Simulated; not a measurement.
# C2H9FInN: inputs that go wrong

Aim: try 3 inputs for C2H9FInN as typed, read how each ends, and find what has to change.

Computed with an electronic-structure code, Gaussian basis. Level: the settings change from run to run.

### Step 1. The molecule

The structure was relaxed beforehand with PBE0-D4 in a triple-zeta def2 set. In takes a core potential in def2 sets; no spin-orbit term is included.

14 atoms, charge 0, spin multiplicity 1.

Atoms are counted from 1 here; the program's logs count them from 0.

Bond lengths: C1–In2 2.145 Å, C1–H6 1.091 Å, C1–H7 1.091 Å, C1–H8 1.092 Å, In2–C3 2.145 Å, In2–N4 2.374 Å, In2–F5 2.024 Å, C3–H9 1.091 Å, C3–H10 1.091 Å, C3–H11 1.092 Å, N4–H12 1.012 Å, N4–H13 1.012 Å, N4–H14 1.020 Å. Angles: In2–C1–H6 110.8°, In2–C1–H7 109.1°, In2–C1–H8 111.2°, H6–C1–H7 108.4°, H6–C1–H8 108.1°, H7–C1–H8 109.2°, C1–In2–C3 137.9°, C1–In2–N4 102.8°, C1–In2–F5 108.9°, C3–In2–N4 102.8°, C3–In2–F5 109.0°, N4–In2–F5 77.3°, In2–C3–H9 110.8°, In2–C3–H10 109.1°, In2–C3–H11 111.2°, H9–C3–H10 108.5°, H9–C3–H11 108.1°, H10–C3–H11 109.2° and more.

### Step 2. Input 1

in.yaml reads:

```yaml
crystal:
  periodic: [false, false, false]
  atoms:
    - {symbol: C, position_ang: [-1.229965, 0.828625, 0.108241]}
    - {symbol: In, position_ang: [0.022966, 0.320391, 0.010708]}
    - {symbol: C, position_ang: [1.196510, 0.108380, 0.914986]}
    - {symbol: N, position_ang: [0.078077, -0.985939, -0.731772]}
    - {symbol: F, position_ang: [0.719590, 0.653926, -1.173271]}
    - {symbol: H, position_ang: [-1.216330, 1.425734, 0.409325]}
    - {symbol: H, position_ang: [-1.356734, 0.703067, -0.740920]}
    - {symbol: H, position_ang: [-1.813457, 0.109656, 0.321464]}
    - {symbol: H, position_ang: [1.068705, 0.712405, 1.450172]}
    - {symbol: H, position_ang: [1.553924, -0.046747, 0.609325]}
    - {symbol: H, position_ang: [0.949178, -0.352024, 1.419372]}
    - {symbol: H, position_ang: [-0.467751, -1.130920, -0.938061]}
    - {symbol: H, position_ang: [0.485082, -1.402081, -0.670162]}
    - {symbol: H, position_ang: [0.312703, -0.707720, -1.404175]}
basis:
  gaussian: {orbitals: def2-SVP, point_charges: [{charge: -1.00, position_ang: [5.455, -0.333, -0.525]}]}
total_charge: 1
magnetization: {spin_polarized: true, initial_magnetization: 1}
hamiltonian: {xc: {name: HSE06}}
```

On the command line:

```sh
> dft run in.yaml --threads 4 --pin off --events-out ev --progress --plain --max-ram 11315MiB
```

Log:

```text
Functional definition: HSE06
  name "HSE06"
  cite "Heyd, Scuseria & Ernzerhof, J. Chem. Phys. 118, 8207 (2003) doi:10.1063/1.1564060"
  cite "Krukau, Vydrov, Izmaylov & Scuseria, J. Chem. Phys. 125, 224106 (2006) doi:10.1063/1.2404663"
  cite "Heyd & Scuseria, J. Chem. Phys. 120, 7274 (2004) doi:10.1063/1.1668634"
  cite "Ernzerhof & Perdew, J. Chem. Phys. 109, 3313 (1998) doi:10.1063/1.476928"
  cite "Perdew, Burke & Ernzerhof, Phys. Rev. Lett. 77, 3865 (1996) doi:10.1103/PhysRevLett.77.3865"
  parent pbe
  parameter a = 0.25
  parameter omega = 0.11/bohr
  # The whole range is PBE's own exchange, as in plane waves. The composition of these papers is wPBEh.
  exchange = pbe_x - a*pbe_x_sr(omega) + a*exact_x_sr(omega)
  correlation = pbe_c
1357 factors; integrals over basis functions are off by at most 9.3e-4 eV
101 factors; integrals over basis functions are off by at most 2.0e-7 eV
mean field evaluation 1: about -11424.4975 eV, gradient 1.0e2 eV
mean field evaluation 2: about -11417.6985 eV, gradient 1.0e2 eV
mean field evaluation 4: about -11463.7851 eV, gradient 1.5e1 eV
mean field evaluation 8: about -11464.7441 eV, gradient 5.6e-1 eV
mean field evaluation 16: about -11465.2956 eV, gradient 2.5e-3 eV
mean field -11465.29558656 eV, -421.3418413495 hartree, gradient 7.5e-5 eV, S^2 0.753401; 0 other end points of the search recorded, 0 dependent functions left out
reference -11465.29564050 eV, -421.3418433318 hartree; 29, 28 occupied and 98, 99 virtual orbitals, 1357 factors
Total energy: -11465.29564050 eV, -421.3418433318 hartree
```

Run time: 3.6 s. Hardware: 4 threads of Arm Neoverse V2, shared host.

Diagnosis: It ended without an error, which proves nothing about the input. The geometry is squeezed well below its size. The shortest distance is 0.50 Å (C3–H10), against 1.01 Å in the relaxed molecule. It also asks for charge 1 and multiplicity 2, another species or state than the molecule above. Its coordinates are also moved off the relaxed structure (shortest distance 0.50 Å, against 1.01 Å), and have to be restored too. Its energy is no property of the relaxed molecule. Cure: use the relaxed coordinates, and remove the point charge, and set charge and spin to those of the species named.

### Step 3. Input 2

in.yaml reads:

```yaml
crystal:
  periodic: [false, false, false]
  atoms:
    - {symbol: C, position_ang: [-2.090603, 1.047876, 0.225688]}
    - {symbol: In, position_ang: [0.159145, 0.574159, 0.112997]}
    - {symbol: C, position_ang: [1.696661, 0.266299, 1.555778]}
    - {symbol: N, position_ang: [-0.008903, -1.287879, -1.039187]}
    - {symbol: F, position_ang: [1.034234, 1.002473, -1.663566]}
    - {symbol: H, position_ang: [-2.064996, 1.969466, 0.574407]}
    - {symbol: H, position_ang: [-2.002456, 0.999598, -0.973773]}
    - {symbol: H, position_ang: [-2.786639, 0.407670, 0.637217]}
    - {symbol: H, position_ang: [1.791937, 1.082204, 2.044226]}
    - {symbol: H, position_ang: [2.412044, -0.027130, 0.996814]}
    - {symbol: H, position_ang: [1.435269, -0.571218, 2.340784]}
    - {symbol: H, position_ang: [-0.805528, -2.046687, -1.563081]}
    - {symbol: H, position_ang: [0.712386, -2.306153, -0.873319]}
    - {symbol: H, position_ang: [0.371357, -1.052450, -1.903105]}
basis:
  gaussian: {orbitals: def2-TZVP}
hamiltonian: {xc: {name: RPBE}}
relax: {f_tol: 0.0001, max_steps: 2}
output: {forces: true}
```

Same command.

Log:

```text
Functional definition: RPBE
  name "RPBE"
  cite "Hammer, Hansen & Nørskov, Phys. Rev. B 59, 7413 (1999) doi:10.1103/PhysRevB.59.7413"
  cite "Perdew, Burke & Ernzerhof, Phys. Rev. Lett. 77, 3865 (1996) doi:10.1103/PhysRevLett.77.3865"
  parameter kappa = 0.804
  parameter beta = 0.06672455060314922
  exchange = rpbe_x(kappa = kappa, mu = beta*pi^2/3)
  correlation = pbe_c(beta = beta)
1455 factors; their error is unknown
mean field evaluation 1: about -11573.5528 eV, gradient 1.2e2 eV
mean field evaluation 2: about -11491.3421 eV, gradient 2.0e2 eV
mean field evaluation 4: about -11602.3355 eV, gradient 3.0e1 eV
mean field evaluation 8: about -11603.9702 eV, gradient 3.1e-1 eV
mean field evaluation 16: about -11603.9412 eV, gradient 1.2e-3 eV
mean field -11603.94118938 eV, -426.4369732759 hartree, gradient 2.2e-5 eV, S^2 0.000000; 0 other end points of the search recorded, 0 dependent functions left out
the calculation of the forces begins
reference -11603.94126422 eV, -426.4369760261 hartree; 29, 29 occupied and 199, 199 virtual orbitals, 1455 factors
relax step   1: F+E_penalty+E_count = -11603.94118938 eV  Δ(F+E_penalty+E_count) = +0.000e0 eV  max|allowed force component| = 9.618e0 eV/Å  Δτ_max = 0.0000 Å  (33 SCF iters, accepted)
these checks for a lower state are left out or cut short: starts, cluster_reference, orbital_swaps, neighbouring_geometries, increment
1455 factors; their error is unknown
mean field -11607.04499569 eV, -426.5510360538 hartree, gradient 1.2e-5 eV, S^2 0.000000; 0 other end points of the search recorded, 0 dependent functions left out
the calculation of the forces begins
reference -11607.04507232 eV, -426.5510388701 hartree; 29, 29 occupied and 199, 199 virtual orbitals, 1455 factors
relax step   2: F+E_penalty+E_count = -11607.04499569 eV  Δ(F+E_penalty+E_count) = -3.104e0 eV  max|allowed force component| = 4.163e0 eV/Å  Δτ_max = 0.1914 Å  (38 SCF iters, accepted)
Error: geometry relaxation did not converge after 2 steps: max|allowed force component| = 4.16e0 eV/Å (threshold 1.0e-4). Raise `relax.max_steps` over both its present limit and 2, loosen `relax.f_tol`, or start from a geometry closer to equilibrium. Where this run's directory can be resumed (`checkpoint.write`), a resume goes on for up to `relax.max_steps` more
```

It took 5.5 s on 4 threads of Arm Neoverse V2, shared host.

What is wrong: It stopped unconverged. The relaxation is allowed too few steps for its threshold. The start was also shaken off the relaxed geometry, so there is far to go. Fix: raise relax.max_steps.

### Step 4. Input 3

in.yaml reads:

```yaml
crystal:
  periodic: [true, true, true]
  atoms:
    - {symbol: C, position_ang: [-1.985674, 1.047682, 0.111237]}
    - {symbol: In, position_ang: [0.090393, 0.508736, 0.076402]}
    - {symbol: C, position_ang: [1.676998, 0.192632, 1.485155]}
    - {symbol: N, position_ang: [0.087339, -1.510948, -1.171795]}
    - {symbol: F, position_ang: [0.887439, 1.079084, -1.694222]}
    - {symbol: H, position_ang: [-2.127742, 2.009482, 0.606040]}
    - {symbol: H, position_ang: [-2.349901, 1.129786, -0.913793]}
    - {symbol: H, position_ang: [-2.578276, 0.301078, 0.643321]}
    - {symbol: H, position_ang: [1.833098, 1.081037, 2.098680]}
    - {symbol: H, position_ang: [2.599213, -0.018177, 0.941884]}
    - {symbol: H, position_ang: [1.453343, -0.644108, 2.149656]}
    - {symbol: H, position_ang: [-0.801393, -1.910128, -1.446990]}
    - {symbol: H, position_ang: [0.703220, -2.260748, -0.882971]}
    - {symbol: H, position_ang: [0.499047, -1.034708, -1.973903]}
basis:
  gaussian: {orbitals: def2-TZVPP}
hamiltonian: {xc: {name: B3LYP5}}
output: {forces: true}
```

Launched as before.

Log:

```text
Error: YAML parse error: error: line 2 column 3: crystal: missing field `lattice` (a structure is typed as `lattice` and `atoms`, a molecule's as `atoms` in Å alone, or read from a run's directory, `checkpoint`)
 --> <input>:2:3
  |
1 | crystal:
2 |   periodic: [true, true, true]
  |   ^ crystal: missing field `lattice` (a structure is typed as `lattice` and `atoms`, a molecule's as `atoms` in Å alone, or read from a run's directory, `checkpoint`)
3 |   atoms:
4 |     - {symbol: C, position_ang: [-1.985674, 1.047682, 0.111237]}
  |
```

Wall time 0.05 s (4 threads of Arm Neoverse V2, shared host).

Diagnosis: Refused before any calculation. The molecule is marked periodic without a cell. Cure: set periodic to false, or give a lattice.

### Step 5. Summary

```
input              level          ended                                                      cause    time
    1     HSE06/def2-SVP      converged               the geometry is squeezed well below its size   3.6 s
    2     RPBE/def2-TZVP  not converged  the relaxation is allowed too few steps for its threshold   5.5 s
    3  B3LYP5/def2-TZVPP        refused             the molecule is marked periodic without a cell  0.05 s
```

**Reading.** 1 converged, 1 not converged, 1 refused. A refusal costs next to no computing time. The dangerous case is the input that converges on a wrong geometry, charge, spin, basis or grid: often only a look at the input shows it.
